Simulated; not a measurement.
# TiSi4Mo: properties of a relaxed candidate, part 3 of 3

The task, for TiSi4Mo: compute bands, density of states and charges, tighten the relaxation, test it by its phonons and see how the gap depends on the functional.

DFT PBE, scalar-relativistic, plane waves, PAW. Earlier steps stand in the parts before.

**4. Zone-centre modes**

Contents of input.yaml:

```yaml
crystal:
  lattice:
    - [0.0, 4.1361224087, 4.2854595685]
    - [2.347672397, 0.0, 4.2854595685]
    - [2.347672397, 4.1361224087, 0.0]
  atoms:
    - { symbol: Ti, position: [0.75, 0.75, 0.75] }
    - { symbol: Si, position: [0.8396801592, 0.1603198408, 0.8396801592] }
    - { symbol: Si, position: [0.1603198408, 0.8396801592, 0.1603198408] }
    - { symbol: Si, position: [0.0963925643, 0.4036074357, 0.0963925643] }
    - { symbol: Si, position: [0.4036074357, 0.0963925643, 0.4036074357] }
    - { symbol: Mo, position: [0.5, 0.5, 0.5] }
basis:
  ecutwfc: 420
kpoints:
  mp_grid: { grid: [10, 10, 10] }
hamiltonian:
  xc: pbe
scf:
  occupations: { method: fermi_dirac, width: 0.15 }
output:
  eigenvalues: true
phonons:
  method: dfpt
  eigenvectors: true
```

The run is started by

```
> dft run input.yaml --threads 1 --pin off --max-ram 2560MiB --backend cpu --events-out ev --progress --plain --runs-dir out
```

What it wrote:

```text
Warning: RAYON_NUM_THREADS=1 ignored (pool sized by the plan → 1); use --threads N
band count auto-derived: 28 (N_el = 42.0; filled up to band 21; 27 by the electrons, moments and atoms)
zone centre: on kpoints.mp_grid the ground state, and the responses unless they are solved on pairs of k-points, stand on 282 of the mesh's 1000 k-points, reduced under 2 symmetry operations, with k and −k counted as one. Each operation leaves every solved displacement unchanged or reverses it
Engine: dft, x86_64-unknown-linux-gnu
Pseudopotentials: kind: paw
Pseudopotential: Ti, paw, valence charge 12, recommended cutoff 420 eV (normal), Ti.paw
Pseudopotential: Si, paw, valence charge 4, recommended cutoff 420 eV (normal), Si.paw
Pseudopotential: Mo, paw, valence charge 14, recommended cutoff 420 eV (normal), Mo.paw
Functional definition: PBE
  parameter kappa = 0.804
  parameter beta = 0.06672455060314922
  exchange = pbe_x(kappa = kappa, mu = beta*pi^2/3)
  correlation = pbe_c(beta = beta)
Crystal: 6 atoms, lattice volume = 83.226 Å³
Basis set: ecut = 420 eV, 1617 PW (Γ), exchange–correlation on 80×80×80 points (8 copies of the dense FFT grid, shifted against one another)
Bands: 28, of which v1, the nominal top of the filled ones, is band 21 counted from 1 (20 counted from 0)
Symmetry: 4 space group operations
k-points: 282 of 1000 (irreducible under 2 space group operations, time reversal used)
Non-local potential: Ti, projectors of the file, l = 0: 3, l = 1: 2, l = 2: 3, l = 3: 1
Non-local potential: Si, projectors of the file, l = 0: 2, l = 1: 2, l = 2: 2
Non-local potential: Mo, projectors of the file, l = 0: 3, l = 1: 2, l = 2: 2, l = 3: 1
PAW form: soft (Blöchl's): semilocal exchange-correlation on the pseudo side does not see the compensation charge
PAW one-centre angular grid: Ti, 590 points (default); XC on 64 Gauss nodes
PAW one-centre angular grid: Si, 110 points (default); XC on 64 Gauss nodes
PAW one-centre angular grid: Mo, 590 points (default); XC on 64 Gauss nodes
Initial density: superposition of atomic densities (neutral atoms: chi_scale 0, normalization atom), corrected by the library's trained network
Initial wavefunctions: pseudopotential atomic-orbital guess
Functional: x = pbe(κ = 0.804, μ = 0.2195149727645171), c = pbe(β = 0.06672455060314922)
SCF iter   1: F=—  HF=-10002.048107 eV  |F-HF|=—  |Δ(HF+E_count)|=         —  Δρ=6.99e-3  dr2=5.09e-2  ethr=1.77e-3  ⟨swp⟩=6.0  Hψ=35923  notcnv=0
preconditioner: auto → Kerker (q_TF=auto, 2.434 Å⁻¹)  [metal: Δε(μ)=0.018 eV  Ē_g=6.914 eV  σ=0.150 eV  W_gap=0.03  n_scr=16 (ndim 8)  ℏωp=20.8 eV  f_vac=0.000  D(μ)=2.25/eV (n_scr^D=16)]
SCF iter   2: F=—  HF=-10002.044402 eV  |F-HF|=—  |Δ(HF+E_count)|=   3.70e-3  Δρ=3.43e-3  dr2=9.77e-3  ethr=1.21e-4  ⟨swp⟩=1.0  Hψ=10153  notcnv=0
SCF iter   3: F=—  HF=-10002.043923 eV  |F-HF|=—  |Δ(HF+E_count)|=   4.79e-4  Δρ=6.38e-4  dr2=3.04e-4  ethr=2.33e-5  ⟨swp⟩=2.1  Hψ=9299  notcnv=0
SCF iter   4: F=—  HF=-10002.043922 eV  |F-HF|=—  |Δ(HF+E_count)|=   9.09e-7  Δρ=9.05e-5  dr2=5.08e-6  ethr=7.23e-7  ⟨swp⟩=2.4  Hψ=10991  notcnv=0
SCF iter   5: F=—  HF=-10002.043922 eV  |F-HF|=—  |Δ(HF+E_count)|=   2.03e-7  Δρ=1.83e-5  dr2=2.10e-7  ethr=1.21e-8  ⟨swp⟩=2.5  Hψ=13092  notcnv=0
SCF iter   6: F=—  HF=-10002.043924 eV  |F-HF|=—  |Δ(HF+E_count)|=   2.36e-6  Δρ=2.96e-6  dr2=8.49e-9  ethr=5.00e-10  ⟨swp⟩=2.3  Hψ=12330  notcnv=0
SCF iter   7: F=—  HF=-10002.043924 eV  |F-HF|=—  |Δ(HF+E_count)|=  8.44e-10  Δρ=5.03e-7  dr2=1.56e-10  ethr=2.02e-11  ⟨swp⟩=2.8  Hψ=11896  notcnv=0
SCF iter   8: F=-10002.043924 eV  HF=-10002.043924 eV  |F-HF|=1.82e-12  |Δ(HF+E_count)|=  5.46e-12  Δρ=8.45e-8  dr2=4.74e-12  ethr=1.00e-12  ⟨swp⟩=5.5  Hψ=33884  notcnv=0
SCF 1 converged in 8 iterations: F = -10002.043924 eV  dr2 = 4.74e-12
DFPT response loops at Γ: preconditioner auto → Kerker (q_TF=auto, 2.434 Å⁻¹) (partly filled bands, converged f_vac=0.000); β = 1.00, the filter's whole step (`scf.mixing.beta` (0.50) is not read by the response loops under this deck's `scf.mixing.preconditioner`; to damp them name `kerker` or `kerker_dos`, under which they read `scf.mixing.beta`, and type it under 1.00, their step now; both keys bind the ground state too); Broyden in place of MSR1
the response loops of the zone centre start from zero, take more passes and end by a threshold: the memory limit or budget leaves too little room for the subspace of the ground state's own states beside the solves, or none could be made (phonons.method)
```

Run time: 44 min. Hardware: 1 thread of Intel Xeon at 2.50GHz (Skylake/Cascade Lake), shared host.

The run hit its time limit, so its numbers aren't used.

**5. The same geometry with r2SCAN**

Contents of input.yaml:

```yaml
crystal:
  lattice:
    - [0.0, 4.1433057864, 4.2810365695]
    - [2.3452328463, 0.0, 4.2810365695]
    - [2.3452328463, 4.1433057864, 0.0]
  atoms:
    - { symbol: Ti, position: [0.75, 0.75, 0.75] }
    - { symbol: Si, position: [0.8404706851, 0.1595293149, 0.8404706851] }
    - { symbol: Si, position: [0.1595293149, 0.8404706851, 0.1595293149] }
    - { symbol: Si, position: [0.0971518093, 0.4028481907, 0.0971518093] }
    - { symbol: Si, position: [0.4028481907, 0.0971518093, 0.4028481907] }
    - { symbol: Mo, position: [0.5, 0.5, 0.5] }
basis:
  ecutwfc: 500
kpoints:
  mp_grid: { grid: [10, 10, 10] }
  band_path:
    path:
      - [[0.0, 0.0, 0.0], [0.5, 0.0, 0.5], [1.0, 0.5, 0.5], [0.5, 0.5, 0.0], [0.0, 0.0, 0.0], [0.0, 0.40512371, 0.40512371]]
      - [[1.0, 0.59487629, 0.59487629], [1.0, 0.5, 0.5]]
      - [[0.5, 0.0, 0.5], [0.5, 0.24492908, 0.74492908]]
      - [[0.5, 0.75507092, 0.25507092], [0.5, 0.5, 0.0]]
    npoints: 14
hamiltonian:
  xc: r2scan
scf:
  occupations: { method: gaussian, width: 0.1 }
  n_extra_bands: 15
output:
  forces: true
  stress: true
  eigenvalues: true
  populations: true
  dos: { projected: true, de: 0.02, nscf_kmesh: { grid: [12, 12, 12] } }
  bader: true
  write_density: true
  write_potential: true
  elf: true
  volumetric_format: npy
```

The run is started by

```
> dft run input.yaml --threads 1 --pin off --max-ram 2560MiB --backend cpu --events-out ev --progress --plain --runs-dir out
```

What it wrote:

```text
Warning: RAYON_NUM_THREADS=1 ignored (pool sized by the plan → 1); use --threads N
scf.n_extra_bands = 15 over 21 filled bands (N_el = 42.0): the run solves 36 bands
Engine: dft, x86_64-unknown-linux-gnu
Pseudopotentials: kind: paw
Pseudopotential: Ti, paw, valence charge 12, recommended cutoff 500 eV (meta_gga), Ti.paw
Pseudopotential: Si, paw, valence charge 4, recommended cutoff 500 eV (meta_gga), Si.paw
Pseudopotential: Mo, paw, valence charge 14, recommended cutoff 500 eV (meta_gga), Mo.paw
Functional definition: r2SCAN
  parameter k0 = 0.174
  parameter k1 = 0.065
  parameter a1 = 4.9479
  exchange = r2scan_x(k0 = k0, k1 = k1, a1 = a1)
  correlation = r2scan_c
Crystal: 6 atoms, lattice volume = 83.198 Å³
Basis set: ecut = 500 eV, 2109 PW (Γ), exchange–correlation on 180×144×144 points (64 copies of the dense FFT grid, shifted against one another)
Bands: 36, of which v1, the nominal top of the filled ones, is band 21 counted from 1 (20 counted from 0)
Symmetry: 4 space group operations
Space group: F222 (ITA 22), of the structure as read, at distance tolerance 4.4e-5 Å
k-points: 171 of 1000 (time reversal used)
Non-local potential: Ti, projectors of the file, l = 0: 3, l = 1: 2, l = 2: 3, l = 3: 1
Non-local potential: Si, projectors of the file, l = 0: 2, l = 1: 2, l = 2: 2
Non-local potential: Mo, projectors of the file, l = 0: 3, l = 1: 2, l = 2: 2, l = 3: 1
PAW form: soft (Blöchl's): semilocal exchange-correlation on the pseudo side does not see the compensation charge
PAW frozen core: Ti, regenerated for the run's functional (the file was generated under x = pbe(κ = 0.804, μ = 0.2195149727645171), c = pbe(β = 0.06672455060314922))
PAW frozen core: Si, regenerated for the run's functional (the file was generated under x = pbe(κ = 0.804, μ = 0.2195149727645171), c = pbe(β = 0.06672455060314922))
PAW frozen core: Mo, regenerated for the run's functional (the file was generated under x = pbe(κ = 0.804, μ = 0.2195149727645171), c = pbe(β = 0.06672455060314922))
PAW one-centre angular grid: Ti, 590 points (default); XC on 160 Gauss nodes
PAW one-centre angular grid: Si, 302 points (default); XC on 160 Gauss nodes
PAW one-centre angular grid: Mo, 590 points (default); XC on 160 Gauss nodes
Initial density: superposition of atomic densities (neutral atoms: chi_scale 0, normalization atom), corrected by the library's trained network
Initial wavefunctions: pseudopotential atomic-orbital guess
Functional: x = r2scan, c = r2scan; τ floored in thin density (d = 2e-4 eV/Å³)
SCF iter   1: F=—  HF=-10030.989697 eV  |F-HF|=—  |Δ(HF+E_count)|=         —  Δρ=1.21e-2  dr2=1.46e-1  dr2_τ=5.71e-2  ethr=1.77e-3  ⟨swp⟩=5.2  Hψ=26905  notcnv=0  defer=285
preconditioner: auto → Kerker (q_TF=auto, 2.435 Å⁻¹)  [metal: Δε(μ)=0.001 eV  Ē_g=9.550 eV  σ=0.100 eV  W_gap=0.01  n_scr=16 (ndim 8)  ℏωp=20.8 eV  f_vac=0.000  D(μ)=1.62/eV (n_scr^D=12)]
SCF iter   2: F=—  HF=-10031.086275 eV  |F-HF|=—  |Δ(HF+E_count)|=   9.66e-2  Δρ=6.91e-3  dr2=4.57e-2  dr2_τ=7.39e-3  ethr=3.48e-4  ⟨swp⟩=2.0  Hψ=11428  notcnv=0  defer=1298
SCF iter   3: F=—  HF=-10031.085727 eV  |F-HF|=—  |Δ(HF+E_count)|=   5.48e-4  Δρ=4.04e-3  dr2=9.29e-3  dr2_τ=2.67e-4  ethr=1.09e-4  ⟨swp⟩=2.0  Hψ=6339  notcnv=0  defer=1298
SCF iter   4: F=—  HF=-10031.086707 eV  |F-HF|=—  |Δ(HF+E_count)|=   9.81e-4  Δρ=7.42e-4  dr2=3.80e-4  dr2_τ=1.81e-5  ethr=2.21e-5  ⟨swp⟩=2.6  Hψ=7987  notcnv=0  defer=1298
SCF iter   5: F=—  HF=-10031.086725 eV  |F-HF|=—  |Δ(HF+E_count)|=   1.81e-5  Δρ=1.63e-4  dr2=3.57e-5  dr2_τ=1.36e-6  ethr=9.04e-7  ⟨swp⟩=2.5  Hψ=8190  notcnv=0  defer=1298
SCF iter   6: F=—  HF=-10031.086726 eV  |F-HF|=—  |Δ(HF+E_count)|=   6.42e-7  Δρ=3.35e-5  dr2=1.33e-6  dr2_τ=2.09e-7  ethr=8.50e-8  ⟨swp⟩=2.2  Hψ=8213  notcnv=0  defer=1298
SCF iter   7: F=—  HF=-10031.086726 eV  |F-HF|=—  |Δ(HF+E_count)|=   1.16e-7  Δρ=1.60e-5  dr2=2.27e-7  dr2_τ=2.61e-8  ethr=3.16e-9  ⟨swp⟩=2.5  Hψ=7510  notcnv=0  defer=1298
SCF iter   8: F=-10031.086726 eV  HF=-10031.086726 eV  |F-HF|=3.18e-8  |Δ(HF+E_count)|=  3.47e-10  Δρ=5.41e-6  dr2=4.65e-8  dr2_τ=1.55e-9  ethr=2.38e-10  ⟨swp⟩=12.9  Hψ=42314  notcnv=0
SCF 1 converged in 8 iterations: F = -10031.086726 eV  dr2 = 4.65e-8
NSCF: frozen V_eff on 116 k-points
NSCF: frozen V_eff on 280 k-points
SCF converged after 8 iterations
Free energy (F): -10031.086726 eV
Harris-Foulkes:  -10031.086726 eV  (|F-HF|=3.18e-8)
Internal energy: -10031.078908 eV  (E = F + TS)
E sigma→0 (E₀):  -10031.082817 eV
Entropy (-TS):   -0.007818 eV (-1.303 meV/atom)
Fermi energy:    14.385265 eV
--- Per-component energies (eV) ---
  E_band       = -196.097294
  E_kinetic    = 888.676678
  E_local      = -2171.083399  (includes V_loc(G=0)·N_el)
  E_nonlocal   = 245.974055
  E_hartree    = 870.289243
  E_xc         = -484.720029
  E_vxc        = -600.060207  (∫ρ·V_xc dr)
  E_paw        = -6352.003223  (= ΣΔE_a)
  E_vpaw       = -335.168898  (= ΣTr[D̂ρ^β])
  E_aug_tail   = 0.000112  (compensation charges beyond the density's cutoff)
  E_vtau       = 34.990747  (kinetic-family band-sum trace: ∫τ·v_τ [+ j·A + Jᵃ·Aᵃ] dr)
  E_ewald      = -3027.431952
  E_core_change = -0.780393  (= ΣΔE_core)
  E_smearing   = -0.007818  (= −TS)
  E_closure    = -0.000000  (closes the sum)
  Σ components = -10031.086726   (vs F -10031.086726, Δ=0.00e0)
--- Forces (eV/Å), atoms counted from 1 ---
  atom   1  Ti     0.00000000     0.00000000     0.00000000
  atom   2  Si     0.00000000     0.04065422    -0.00000000
  atom   3  Si    -0.00000000    -0.04065422    -0.00000000
  atom   4  Si     0.00000000     0.08910397    -0.00000000
  atom   5  Si    -0.00000000    -0.08910397     0.00000000
  atom   6  Mo     0.00000000     0.00000000     0.00000000
  max |Σ_I F_I| component: 6.25e-17 eV/Å
--- Stress (GPa, compression-positive) ---
       -3.165217       0.000000       0.000000
        0.000000      -2.225684       0.000000
        0.000000       0.000000      -3.228987
  P = ⅓ Tr σ = -2.8733 GPa (-28.733 kbar)
--- Band table (eV; the first three rows and the last of 171) ---
  k-point 0: bands = ["-48.4998", "-44.6219", "-21.9597", "-21.9133", "-21.8999", "-19.9367", "-19.9302", "-19.8240", "0.3388", "6.4040", "7.6225", "7.7779", "7.7950", "9.4624", "9.7291", "10.7910", "11.1148", "11.2453", "11.5492", "12.2850", "12.4189", "15.6488", "17.2681", "17.3565", "17.3835", "17.4733", "17.7846", "17.8071", "18.0644", "18.4079", "18.4692", "18.7080", "19.1182", "20.8757", "21.2317", "24.8588"]
  k-point 1: bands = ["-48.4998", "-44.6219", "-21.9599", "-21.9134", "-21.9007", "-19.9370", "-19.9305", "-19.8245", "0.4568", "6.2839", "6.9523", "7.6987", "8.2353", "9.6534", "9.8990", "10.5905", "11.1600", "11.4355", "11.5610", "12.2691", "12.3407", "15.5329", "16.9846", "17.1260", "17.3680", "17.5385", "17.6344", "17.8202", "17.9360", "18.5834", "18.9572", "19.1448", "19.4567", "21.1586", "21.4731", "24.1479"]
  k-point 2: bands = ["-48.4997", "-44.6218", "-21.9603", "-21.9140", "-21.9027", "-19.9378", "-19.9310", "-19.8259", "0.8029", "5.9303", "6.1635", "7.6755", "8.3747", "9.5647", "10.2106", "10.5677", "11.3541", "11.5186", "11.9337", "12.2716", "12.4568", "15.2121", "16.5568", "16.7662", "16.9147", "17.0912", "17.7053", "18.0986", "18.2658", "19.0668", "19.6678", "20.1025", "20.3094", "21.4385", "21.7768", "23.2646"]
  k-point 170: bands = ["-48.4996", "-44.6218", "-21.9628", "-21.9116", "-21.9026", "-19.9453", "-19.9313", "-19.8236", "2.3109", "2.4563", "8.1978", "8.2104", "8.5353", "8.5856", "10.0001", "10.3280", "11.2950", "12.0629", "12.3323", "12.5486", "13.7772", "14.1410", "17.1216", "17.1674", "17.3651", "17.4123", "17.4848", "17.6699", "17.7805", "17.7966", "18.8631", "18.8876", "20.7182", "20.8163", "21.9655", "22.3523"]
--- Löwdin populations: 6 sites ---
  site symbol       q [e]
     0     Ti     11.5763
     1     Si      3.9815
     2     Si      3.9815
     3     Si      3.9709
     4     Si      3.9709
     5     Mo     14.0559
  spilling = 0.011023 (of n_electrons = 42.000000)
--- Bader charges: 6 sites ---
  site symbol  charge [e]  shift [e]
     0     Ti      1.2740     0.0061
     1     Si     -0.3869     0.0012
     2     Si     -0.3870     0.0012
     3     Si     -0.3567     0.0005
     4     Si     -0.3567     0.0005
     5     Mo      0.2133     0.0028
  estimated error of the sums over rays = 1.0e-3 e
```

Wall time 10 min (1 thread of Intel Xeon at 2.50GHz (Skylake/Cascade Lake), shared host); peak memory 1.1 GiB.

Per atom:

```csv
atom,Löwdin electrons,Bader charge (e),Bader volume (Å³)
Ti1,11.58,+1.27,9.5
Si2,3.98,-0.39,14.7
Si3,3.98,-0.39,14.7
Si4,3.97,-0.36,14.6
Si5,3.97,-0.36,14.6
Mo6,14.06,+0.21,15.2
```

The Löwdin counts miss 0.46 of the 42 electrons, which the atomic orbitals do not span, so they are no charges.

bands.tsv at the labelled points (eV, zero at the Fermi level; the bands nearest the Fermi level):

```
point  band 18  band 19  band 20  band 21  band 22  band 23  band 24  band 25
    Γ    -3.14    -2.84    -2.10    -1.97     1.26     2.88     2.97     3.00
    Y    -3.21    -2.48    -1.98    -0.09     0.65     2.78     2.78     3.03
    T    -1.77    -1.43    -1.32    -0.70    -0.47     1.57     1.77     2.70
    Z    -2.32    -2.05    -1.84    -0.61    -0.24     2.74     2.78     2.98
    Γ    -3.14    -2.84    -2.10    -1.97     1.26     2.88     2.97     3.00
   Σ0    -1.34    -1.01    -0.92    -0.68    -0.24     1.00     1.92     2.52
   U0    -1.34    -1.01    -0.92    -0.68    -0.24     1.00     1.92     2.52
    T    -1.77    -1.43    -1.32    -0.70    -0.47     1.57     1.77     2.70
    Y    -3.21    -2.48    -1.98    -0.09     0.65     2.78     2.78     3.03
   C0    -2.87    -2.60    -2.21     0.34     0.62     1.53     1.79     2.12
   A0    -2.87    -2.60    -2.21     0.34     0.62     1.53     1.79     2.12
    Z    -2.32    -2.05    -1.84    -0.61    -0.24     2.74     2.78     2.98
```

Counts of states by energy window (eV from the Fermi level), total and by projection:

| from | to | total | Ti 3d | Si 3s | Si 3p | Mo 4d |
| --- | --- | --- | --- | --- | --- | --- |
| -8 | -7 | 1.29 | 0.07 | 0.50 | 0.48 | 0.15 |
| -7 | -6 | 1.41 | 0.08 | 0.34 | 0.71 | 0.18 |
| -6 | -5 | 1.98 | 0.11 | 0.27 | 1.15 | 0.31 |
| -5 | -4 | 2.51 | 0.18 | 0.29 | 1.36 | 0.51 |
| -4 | -3 | 3.66 | 0.30 | 0.25 | 1.85 | 1.09 |
| -3 | -2 | 4.72 | 0.88 | 0.16 | 1.93 | 1.54 |
| -2 | -1 | 2.93 | 0.87 | 0.10 | 0.89 | 0.95 |
| -1 | 0 | 1.62 | 0.55 | 0.06 | 0.38 | 0.54 |
| 0 | 1 | 2.15 | 0.92 | 0.11 | 0.34 | 0.65 |
| 1 | 2 | 2.74 | 0.93 | 0.24 | 0.79 | 0.61 |
| 2 | 3 | 5.14 | 1.85 | 0.70 | 0.99 | 1.16 |
| 3 | 4 | 4.19 | 1.12 | 0.59 | 1.10 | 0.54 |
| 4 | 5 | 3.91 | 0.75 | 0.45 | 1.42 | 0.42 |
| 5 | 6 | 2.92 | 0.38 | 0.21 | 1.28 | 0.25 |

Below -8 eV lie 22 or so more states.

The maps below are laid out on this run's own conventional cell (a, b, c = 4.690, 8.287, 8.562 Å).

Density in a lattice plane of the grid's cell (edges 8.29 and 8.56 Å, at 0.000 of the third edge), which holds Si and Mo.

Ten even steps from ' ' (0.04 e/Å³) to '@' (6.20 e/Å³):
```
                    ::##@@##::                  
                      ..::..                    
                                                
                                                
                                                
                                                
                                                
::..                                          ..
@@##::                                      ::##
@@@@==                                      ==@@
@@##::                                      ::##
::..                                          ..
                                                
                                                
                                                
                                                
                                                
                      ..::..                    
                    ::##@@##::                  
                    ==@@@@@@==                  
```
Columns run along the first of these edges and rows up along the second, over one cell in 24 and 20 even steps from the bottom left corner. Atoms in the plane (fractional): Si at (0.34, 0.50), Si at (0.84, 0.00), Si at (0.16, 0.00), Si at (0.66, 0.50), Mo at (0.00, 0.50), Mo at (0.50, 0.00).

ELF in the same plane.

Ten even steps from '0' (0.11) to '9' (0.76):
```
455335883169896138853355
026999854223432246899962
015997434542224543479951
136873114777677741137863
567751015776567751015776
677741137863136873114777
224543479951015997434542
432246899962026999854223
896138853355455335883169
178138827237673272883187
896138853355455335883169
432246899962026999854223
224543479951015997434542
677741137863136873114777
567751015776567751015776
136873114777677741137863
015997434542224543479951
026999854223432246899962
455335883169896138853355
673272883187178138827237
```
Columns run along the first of these edges and rows up along the second, over one cell in 24 and 20 even steps from the bottom left corner. Atoms in the plane (fractional): Si at (0.34, 0.50), Si at (0.84, 0.00), Si at (0.16, 0.00), Si at (0.66, 0.50), Mo at (0.00, 0.50), Mo at (0.50, 0.00).

Both are smooth fields of the valence electrons: close to the nuclei they are not physical.

The highest ELF values outside the cores: 0.80 beside Si, off the lines to its neighbours, 1.0 Å from Si; 0.77 on the Si–Mo line, 0.9 Å from Si; 0.71 on the Si–Si line, 1.0 Å from Si.

**6. The levels side by side**

| level | gap (eV) | pressure (GPa) | CPU time | against the first |
| --- | --- | --- | --- | --- |
| PBE | 0.00 | 0.0 | 6.6 min | × 1 |
| r2SCAN | 0.00 | -2.9 | 10 min | × 1.5 |

All at the geometry relaxed with the first.

**7. Summary of results**

The summary covers parts 1 to 3.

| quantity | value |
| --- | --- |
| gap | none (metal) |
| states at the Fermi level | 1.90 per eV per cell |
| Bader charges | Ti +1.17, Si -0.34 to -0.32, Mo +0.16 e |
| gap (r2SCAN) | none (metal) |
| states at the Fermi level (r2SCAN) | 1.65 per eV per cell |
| Bader charges (r2SCAN) | Ti +1.27, Si -0.39 to -0.36, Mo +0.21 e |

In words: It comes out metallic. Of the projected weight within 0.25 eV of the Fermi level, the largest part is Ti 3d (43 %) and Mo 4d (31 %). Bader charges reach 1.2 e, so charge transfer in this metal is strong. All levels find a metal. At this fixed cell r2SCAN gives -2.9 GPa, so it would relax to a smaller volume.
